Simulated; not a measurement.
**BeLi+ (singlet): correlated methods under varied settings at distance Li1–Be2 = 4.850 Å**

Aim: run BeLi+ (singlet) at one geometry under a spread of methods and options, and see what each costs and gives.

The runs use an electronic-structure code, Gaussian basis; the settings change from run to run.

30 further runs of the same task are left out: 3 for a known fault of the program, 23 that didn't finish, 4 set aside as unsound or not needed.

## (1) What is computed

The geometry derives from a PBE0/def2-TZVP stationary point (not a proven minimum). One bond is set to the value named and the two fragments are kept rigid.

2 atoms, charge 1, spin multiplicity 1.

Atoms are counted from 1 here; the program's logs count them from 0.

No contacts short enough for the rule that draws bonds.

## (2) CCSD on RHF/cc-pCVTZ

in.yaml reads:

```yaml
crystal:
  periodic: [false, false, false]
  atoms:
    - {symbol: Li, position_ang: [0.000000, 0.000000, 0.000000]}
    - {symbol: Be, position_ang: [0.000000, 0.000000, 4.850000]}
basis:
  gaussian: {orbitals: cc-pCVTZ}
total_charge: 1
magnetization: {spin_polarized: false}
correlation: {method: ccsd, electrons: valence}
```

Started as:

```console
dft run in.yaml --threads 1 --pin off --events-out ev --progress --plain --max-ram 2393MiB
```

The program printed:

```text
Functional definition: HF
  name "HF"
  cite "Fock, Z. Phys. 61, 126 (1930) doi:10.1007/BF01340294"
  parent pbe
  exchange = exact_x
  correlation = 0
513 factors; integrals over basis functions are off by at most 7.7e-4 eV
mean field evaluation 1: about -593.4759 eV, gradient 2.8e0 eV
mean field evaluation 2: about -593.4759 eV, gradient 2.8e0 eV
mean field evaluation 4: about -593.5740 eV, gradient 2.1e-1 eV
mean field evaluation 8: about -593.5746 eV, gradient 1.9e-6 eV
mean field -593.57460137 eV, -21.8134642612 hartree, gradient 6.1e-6 eV, S^2 0.000000; 0 other end points of the search recorded, 0 dependent functions left out; unrestricted orbitals would lower it
mean field evaluation 16: about -593.5790 eV, gradient 1.0e0 eV
reference -593.57460137 eV, -21.8134642612 hartree; 3, 3 occupied and 83, 83 virtual orbitals, 513 factors
second order -2.85622468 eV of doubles, -0.00000000 eV of singles
cycle   1  -3.23578770 eV  change   -3.8e-1 eV  update   7.0e-2
cycle   2  -3.49709615 eV  change   -2.6e-1 eV  update   3.9e-2
cycle   3  -3.49136462 eV  change    5.7e-3 eV  update   6.9e-3
cycle   4  -3.49048478 eV  change    8.8e-4 eV  update   3.7e-3
cycle   5  -3.49312687 eV  change   -2.6e-3 eV  update   1.2e-3
cycle   6  -3.49306173 eV  change    6.5e-5 eV  update   5.6e-4
cycle   7  -3.49254325 eV  change    5.2e-4 eV  update   1.8e-4
cycle   8  -3.49252296 eV  change    2.0e-5 eV  update   6.1e-5
cycle   9  -3.49256345 eV  change   -4.0e-5 eV  update   2.7e-5
cycle  10  -3.49255299 eV  change    1.0e-5 eV  update   9.9e-6
cycle  11  -3.49256055 eV  change   -7.6e-6 eV  update   3.6e-6
cycle  12  -3.49255770 eV  change    2.9e-6 eV  update   1.5e-6
Total energy: -597.06715907 eV, -21.9418133892 hartree
```

Run time: 1.3 s. Hardware: 1 thread of Arm Neoverse N1, shared host.

From the report: correlation -3.4926 eV; T1 0.016; largest double amplitude 0.11.

## (3) MRCISD+Q(2,5)/def2-mTZVP

in.yaml reads:

```yaml
crystal:
  periodic: [false, false, false]
  atoms:
    - {symbol: Li, position_ang: [0.000000, 0.000000, 0.000000]}
    - {symbol: Be, position_ang: [0.000000, 0.000000, 4.850000]}
basis:
  gaussian: {orbitals: def2-mTZVP}
total_charge: 1
correlation: {method: fic_mrcisd_q, electrons: valence, active_space: {window: {electrons: 2, orbitals: 5}}}
accuracy: high
```

The command is unchanged.

The program printed, shortened:

```text
Functional definition: HF
  name "HF"
  cite "Fock, Z. Phys. 61, 126 (1930) doi:10.1007/BF01340294"
  parent pbe
[...]
377 factors; integrals over basis functions are off by at most 8.4e-9 eV
[...]
mean field -593.55640767 eV, -21.8127956548 hartree, gradient 1.5e-8 eV, S^2 0.000000; 0 other end points of the search recorded, 0 dependent functions left out; unrestricted orbitals would lower it
reference -593.55640767 eV, -21.8127956548 hartree; 3, 3 occupied and 16, 16 virtual orbitals, 377 factors
state -594.73053573 eV, -21.8559440653 hartree
contracted CI cycle   1: correlation 0.00000000 eV, 0.0000000000 hartree, residual 1.98e1 eV
contracted CI cycle   2: correlation -0.78256294 eV, -0.0287586577 hartree, residual 1.08e0 eV
contracted CI cycle   3: correlation -0.78613304 eV, -0.0288898565 hartree, residual 1.24e-1 eV
contracted CI cycle   4: correlation -0.78620449 eV, -0.0288924822 hartree, residual 1.72e-2 eV
contracted CI cycle   5: correlation -0.78620599 eV, -0.0288925373 hartree, residual 3.76e-3 eV
contracted CI cycle   6: correlation -0.78620611 eV, -0.0288925416 hartree, residual 9.71e-4 eV
contracted CI cycle   7: correlation -0.78620611 eV, -0.0288925418 hartree, residual 1.74e-4 eV
contracted CI cycle   8: correlation -0.78620612 eV, -0.0288925418 hartree, residual 3.96e-5 eV
contracted CI cycle   9: correlation -0.78620612 eV, -0.0288925418 hartree, residual 1.18e-5 eV
state -594.73053573 eV, -21.8559440653 hartree; corrected -595.51846641 eV, -21.8848999838 hartree
Total energy: -595.51846641 eV, -21.8848999838 hartree
```

Run time: 0.9 s. Hardware: 1 thread of Arm Neoverse N1, shared host.

From the report: 11 determinants; active occupations 1.81, 0.06, 0.06, 0.06, 0.00.

## (4) BCCD(T) on RHF/def2-mTZVP

in.yaml reads:

```yaml
crystal:
  periodic: [false, false, false]
  atoms:
    - {symbol: Li, position_ang: [0.000000, 0.000000, 0.000000]}
    - {symbol: Be, position_ang: [0.000000, 0.000000, 4.850000]}
basis:
  gaussian: {orbitals: def2-mTZVP}
total_charge: 1
magnetization: {spin_polarized: false}
hamiltonian: {pseudopotentials: {relativity: none}}
correlation: {method: bccd_t, electrons: outside_noble_gas, diis_vectors: 4}
```

Same command.

The program printed, shortened:

```text
Functional definition: HF
  name "HF"
  cite "Fock, Z. Phys. 61, 126 (1930) doi:10.1007/BF01340294"
  parent pbe
[...]
247 factors; integrals over basis functions are off by at most 2.7e-4 eV
[...]
mean field -593.55640798 eV, -21.8127956662 hartree, gradient 9.8e-7 eV, S^2 0.000000; 0 other end points of the search recorded, 0 dependent functions left out; unrestricted orbitals would lower it
2 core orbitals not correlated: weight in the atoms' cores, before any rotation towards them, 1.000 or more for the frozen orbitals, at most 0.000 for the correlated occupied ones
reference -593.55640798 eV, -21.8127956662 hartree; 1, 1 occupied and 16, 16 virtual orbitals, 247 factors
second order -0.60861460 eV of doubles, -0.00000000 eV of singles
cycle   1  -0.89442852 eV  change   -2.9e-1 eV  update   8.1e-2
[...]
cycle  12  -1.17312314 eV  change   -1.2e-6 eV  update   6.8e-7
perturbative correction 0.00000000 eV, 0.0000000000 hartree
Total energy: -594.72953111 eV, -21.8559071463 hartree
```

It took 0.24 s on 1 thread of Arm Neoverse N1, shared host.

From the report: correlation -1.1731 eV; largest double amplitude 0.14.

## (5) NEVPT2(2,8)/def2-mTZVP

in.yaml reads:

```yaml
crystal:
  periodic: [false, false, false]
  atoms:
    - {symbol: Li, position_ang: [0.000000, 0.000000, 0.000000]}
    - {symbol: Be, position_ang: [0.000000, 0.000000, 4.850000]}
basis:
  gaussian: {orbitals: def2-mTZVP}
total_charge: 1
correlation: {method: sc_nevpt2, electrons: outside_noble_gas, active_space: {window: {electrons: 2, orbitals: 8}}}
output: {forces: true}
```

Same command.

The program printed, shortened:

```text
Functional definition: HF
  name "HF"
  cite "Fock, Z. Phys. 61, 126 (1930) doi:10.1007/BF01340294"
  parent pbe
[...]
247 factors; integrals over basis functions are off by at most 2.7e-4 eV
[...]
mean field -593.55640798 eV, -21.8127956662 hartree, gradient 9.8e-7 eV, S^2 0.000000; 0 other end points of the search recorded, 0 dependent functions left out; unrestricted orbitals would lower it
reference -593.55640798 eV, -21.8127956662 hartree; 3, 3 occupied and 16, 16 virtual orbitals, 247 factors
state -594.73149984 eV, -21.8559794958 hartree
state -594.73149984 eV, -21.8559794958 hartree; corrected -594.73154316 eV, -21.8559810877 hartree
WARN: 3 active orbitals are nearly empty or full. The corrections depend on them more than the energy does, and are more stable in an active space without them
[...]
Total energy: -594.73154316 eV, -21.8559810877 hartree
Atom 0 at     0.000000     0.000000     0.000000 Å, force     0.000000    -0.000000     0.066672 eV/Å
Atom 1 at     0.000000     0.000000     4.850000 Å, force    -0.000000     0.000000    -0.066672 eV/Å
Dipole moment:    -0.000000     0.000000    -2.552105 e Å
```

It took 4.9 s on 1 thread of Arm Neoverse N1, shared host.

From the report: 34 determinants; active occupations 1.81, 0.06, 0.06, 0.06, 0.00, 0.00, 0.00, 0.00. The report marks this result as in doubt.

## (6) CCSDT(Q) on UHF/cc-pVTZ

in.yaml reads:

```yaml
crystal:
  periodic: [false, false, false]
  atoms:
    - {symbol: Li, position_ang: [0.000000, 0.000000, 0.000000]}
    - {symbol: Be, position_ang: [0.000000, 0.000000, 4.850000]}
basis:
  gaussian: {orbitals: cc-pVTZ}
total_charge: 1
magnetization: {spin_polarized: true, initial_magnetization: 0}
correlation: {method: ccsdt_q, electrons: outside_noble_gas, diis_vectors: 2}
accuracy: high
scf: {omitted_lower_state_checks: [cluster_reference]}
```

Launched as before.

The program printed, shortened:

```text
Functional definition: HF
  name "HF"
  cite "Fock, Z. Phys. 61, 126 (1930) doi:10.1007/BF01340294"
  parent pbe
[...]
741 factors; integrals over basis functions are off by at most 3.0e-9 eV
[...]
mean field -593.59541622 eV, -21.8142291926 hartree, gradient 8.5e-9 eV, S^2 0.197664; 6 other end points of the search recorded, 0 dependent functions left out
2 core orbitals not correlated: weight in the atoms' cores, before any rotation towards them, 1.000 or more for the frozen orbitals, at most 0.000 for the correlated occupied ones
reference -593.59541622 eV, -21.8142291926 hartree; 1, 1 occupied and 57, 57 virtual orbitals, 741 factors
second order -0.60277159 eV of doubles, -0.00000000 eV of singles
cycle   1  -0.79009330 eV  change   -1.9e-1 eV  update   7.5e-2
[...]
cycle  45  -1.19557940 eV  change  -9.2e-11 eV  update  4.7e-11
perturbative correction 0.00000000 eV, 0.0000000000 hartree
Total energy: -594.79099562 eV, -21.8581659253 hartree
Checks for a lower state left out: cluster_reference
```

Wall time 12 s (1 thread of Arm Neoverse N1, shared host); peak memory 0.28 GiB.

From the report: ⟨S²⟩ of the determinant 0.198 (pure singlet: 0.00); correlation -1.1956 eV; T1 0.136; largest double amplitude 0.12.

## (7) MRCISD+Q(relaxed)(4,3)/def2-SVPD

in.yaml reads:

```yaml
crystal:
  periodic: [false, false, false]
  atoms:
    - {symbol: Li, position_ang: [0.000000, 0.000000, 0.000000]}
    - {symbol: Be, position_ang: [0.000000, 0.000000, 4.850000]}
basis:
  gaussian: {orbitals: def2-SVPD}
total_charge: 1
correlation: {method: fic_mrcisd_q_relaxed, electrons: all, active_space: {window: {electrons: 4, orbitals: 3}}}
```

Same command.

The program printed, shortened:

```text
Functional definition: HF
  name "HF"
  cite "Fock, Z. Phys. 61, 126 (1930) doi:10.1007/BF01340294"
  parent pbe
[...]
321 factors; integrals over basis functions are off by at most 1.9e-4 eV
[...]
mean field -592.95844854 eV, -21.7908210623 hartree, gradient 3.3e-6 eV, S^2 0.000000; 0 other end points of the search recorded, 0 dependent functions left out; unrestricted orbitals would lower it
reference -592.95844854 eV, -21.7908210623 hartree; 3, 3 occupied and 21, 21 virtual orbitals, 321 factors
state -593.41797009 eV, -21.8077081675 hartree
contracted CI cycle   1: correlation 0.00000000 eV, 0.0000000000 hartree, residual 4.72e0 eV
contracted CI cycle   2: correlation -0.61997564 eV, -0.0227836845 hartree, residual 3.22e0 eV
contracted CI cycle   3: correlation -0.76037682 eV, -0.0279433328 hartree, residual 7.97e-1 eV
contracted CI cycle   4: correlation -0.77953361 eV, -0.0286473319 hartree, residual 4.33e-1 eV
contracted CI cycle   5: correlation -0.78394718 eV, -0.0288095276 hartree, residual 1.67e-1 eV
contracted CI cycle   6: correlation -0.78431134 eV, -0.0288229100 hartree, residual 5.14e-2 eV
contracted CI cycle   7: correlation -0.78436098 eV, -0.0288247342 hartree, residual 1.75e-2 eV
contracted CI cycle   8: correlation -0.78436445 eV, -0.0288248619 hartree, residual 3.48e-3 eV
contracted CI cycle   9: correlation -0.78436470 eV, -0.0288248711 hartree, residual 1.47e-3 eV
contracted CI cycle  10: correlation -0.78436475 eV, -0.0288248730 hartree, residual 7.28e-4 eV
state -593.41797009 eV, -21.8077081675 hartree; corrected -594.25635720 eV, -21.8385183258 hartree
WARN: 1 active orbitals are nearly empty or full. The corrections depend on them more than the energy does, and are more stable in an active space without them
Total energy: -594.25635720 eV, -21.8385183258 hartree
```

Run time: 0.45 s. Hardware: 1 thread of Arm Neoverse N1, shared host.

From the report: 9 determinants; active occupations 2.00, 1.90, 0.10. The report marks this result as in doubt.

## (8) BCCD on UHF/aug-cc-pVDZ

in.yaml reads:

```yaml
crystal:
  periodic: [false, false, false]
  atoms:
    - {symbol: Li, position_ang: [0.000000, 0.000000, 0.000000]}
    - {symbol: Be, position_ang: [0.000000, 0.000000, 4.850000]}
basis:
  gaussian: {orbitals: aug-cc-pVDZ}
total_charge: 1
magnetization: {spin_polarized: true, initial_magnetization: 0}
hamiltonian: {pseudopotentials: {relativity: scalar}}
correlation: {method: bccd, electrons: outside_noble_gas, diis_vectors: 12}
scf: {omitted_lower_state_checks: [cluster_reference]}
```

The command is unchanged.

The program printed, shortened:

```text
Functional definition: HF
  name "HF"
  cite "Fock, Z. Phys. 61, 126 (1930) doi:10.1007/BF01340294"
  parent pbe
[...]
408 factors; integrals over basis functions are off by at most 5.2e-4 eV
[...]
mean field -593.65960134 eV, -21.8165879524 hartree, gradient 1.3e-6 eV, S^2 0.193484; 6 other end points of the search recorded, 0 dependent functions left out
2 core orbitals not correlated: weight in the atoms' cores, before any rotation towards them, 1.000 or more for the frozen orbitals, at most 0.000 for the correlated occupied ones
reference -593.65960134 eV, -21.8165879524 hartree; 1, 1 occupied and 43, 43 virtual orbitals, 408 factors
second order -0.55221963 eV of doubles, -0.00000000 eV of singles
cycle   1  -0.78039584 eV  change   -2.3e-1 eV  update   7.6e-2
[...]
cycle  16  -1.16931168 eV  change    3.1e-7 eV  update   1.7e-7
Total energy: -594.82891302 eV, -21.8595593639 hartree
Relativity: scalar
Checks for a lower state left out: cluster_reference
```

Wall time 1.4 s (1 thread of Arm Neoverse N1, shared host).

From the report: ⟨S²⟩ of the determinant 0.193 (pure singlet: 0.00); correlation -1.1693 eV; largest double amplitude 0.07.

## (9) CCSDTQ on UHF/STO-3G

in.yaml reads:

```yaml
crystal:
  periodic: [false, false, false]
  atoms:
    - {symbol: Li, position_ang: [0.000000, 0.000000, 0.000000]}
    - {symbol: Be, position_ang: [0.000000, 0.000000, 4.850000]}
basis:
  gaussian: {orbitals: STO-3G}
total_charge: 1
magnetization: {spin_polarized: true, initial_magnetization: 0}
correlation: {method: ccsdtq, electrons: outside_noble_gas}
accuracy: high
output: {forces: true}
```

Same command.

The program printed, shortened:

```text
Functional definition: HF
  name "HF"
  cite "Fock, Z. Phys. 61, 126 (1930) doi:10.1007/BF01340294"
  parent pbe
[...]
143 factors; integrals over basis functions are off by at most 1.6e-9 eV
[...]
mean field -584.87182182 eV, -21.4936430116 hartree, gradient 2.1e-8 eV, S^2 0.221966; 8 other end points of the search recorded, 0 dependent functions left out
determinant -584.87182182 eV, -21.4936430116 hartree, with singles and doubles -586.19061000 eV, -21.5421075832 hartree
determinant -582.80572073 eV, -21.4177151969 hartree, with singles and doubles -582.85262773 eV, -21.4194389974 hartree
determinant -584.83824899 eV, -21.4924092326 hartree, with singles and doubles -586.17908902 eV, -21.5416841951 hartree
determinant -584.87182182 eV, -21.4936430116 hartree, with singles and doubles -586.17520066 eV, -21.5415413004 hartree
determinant -584.83824899 eV, -21.4924092326 hartree, with singles and doubles -586.17555990 eV, -21.5415545023 hartree
2 core orbitals not correlated: weight in the atoms' cores, before any rotation towards them, 1.000 or more for the frozen orbitals, at most 0.000 for the correlated occupied ones
reference -584.83824899 eV, -21.4924092326 hartree; 1, 1 occupied and 7, 7 virtual orbitals, 143 factors
second order -0.62351142 eV of doubles, -0.00000000 eV of singles
cycle   1  -0.96276988 eV  change   -3.4e-1 eV  update   8.8e-2
[...]
cycle  22  -1.33731062 eV  change  -6.2e-11 eV  update  1.3e-11
[...]
Total energy: -586.17555961 eV, -21.5415544915 hartree
Atom 0 at     0.000000     0.000000     0.000000 Å, force    -0.000000    -0.000000     0.121909 eV/Å
Atom 1 at     0.000000     0.000000     4.850000 Å, force    -0.000000     0.000000    -0.121909 eV/Å
Dipole moment:     0.000000     0.000000    -2.614124 e Å
```

It took 36 s on 1 thread of Arm Neoverse N1, shared host.

From the report: ⟨S²⟩ of the determinant 0.000 (pure singlet: 0.00); correlation -1.3373 eV; T1 0.037; largest double amplitude 0.19.

## (10) The runs in one table

 † marks a result that the program doubts.

| level | correlated | functions | energy (eV) | time |
| --- | --- | --- | --- | --- |
| CCSD on RHF/cc-pCVTZ | valence | 86 | -597.0672 | 1.3 s |
| MRCISD+Q(2,5)/def2-mTZVP | valence | 19 | -595.5185 | 0.9 s |
| BCCD(T) on RHF/def2-mTZVP | outside noble gas | 19 | -594.7295 | 0.24 s |
| NEVPT2(2,8)/def2-mTZVP † | outside noble gas | 19 | -594.7315 | 4.9 s |
| CCSDT(Q) on UHF/cc-pVTZ | outside noble gas | 60 | -594.7910 | 12 s |
| MRCISD+Q(relaxed)(4,3)/def2-SVPD † | all | 24 | -594.2564 | 0.45 s |
| BCCD on UHF/aug-cc-pVDZ (relativity set) | outside noble gas | 46 | -594.8289 | 1.4 s |
| CCSDTQ on UHF/STO-3G | outside noble gas | 10 | -586.1756 | 36 s |

## (11) What came out

| quantity | value |
| --- | --- |
| runs | 8 |
| quickest | BCCD(T) on RHF/def2-mTZVP, 0.24 s |
| slowest | CCSDTQ on UHF/STO-3G, 36 s |

In words: Total energies in different bases, with other cores or another treatment of relativity can't be set against each other. CCSDTQ on UHF/STO-3G took 150 times as long as BCCD(T) on RHF/def2-mTZVP; the jobs differ in more than the method.
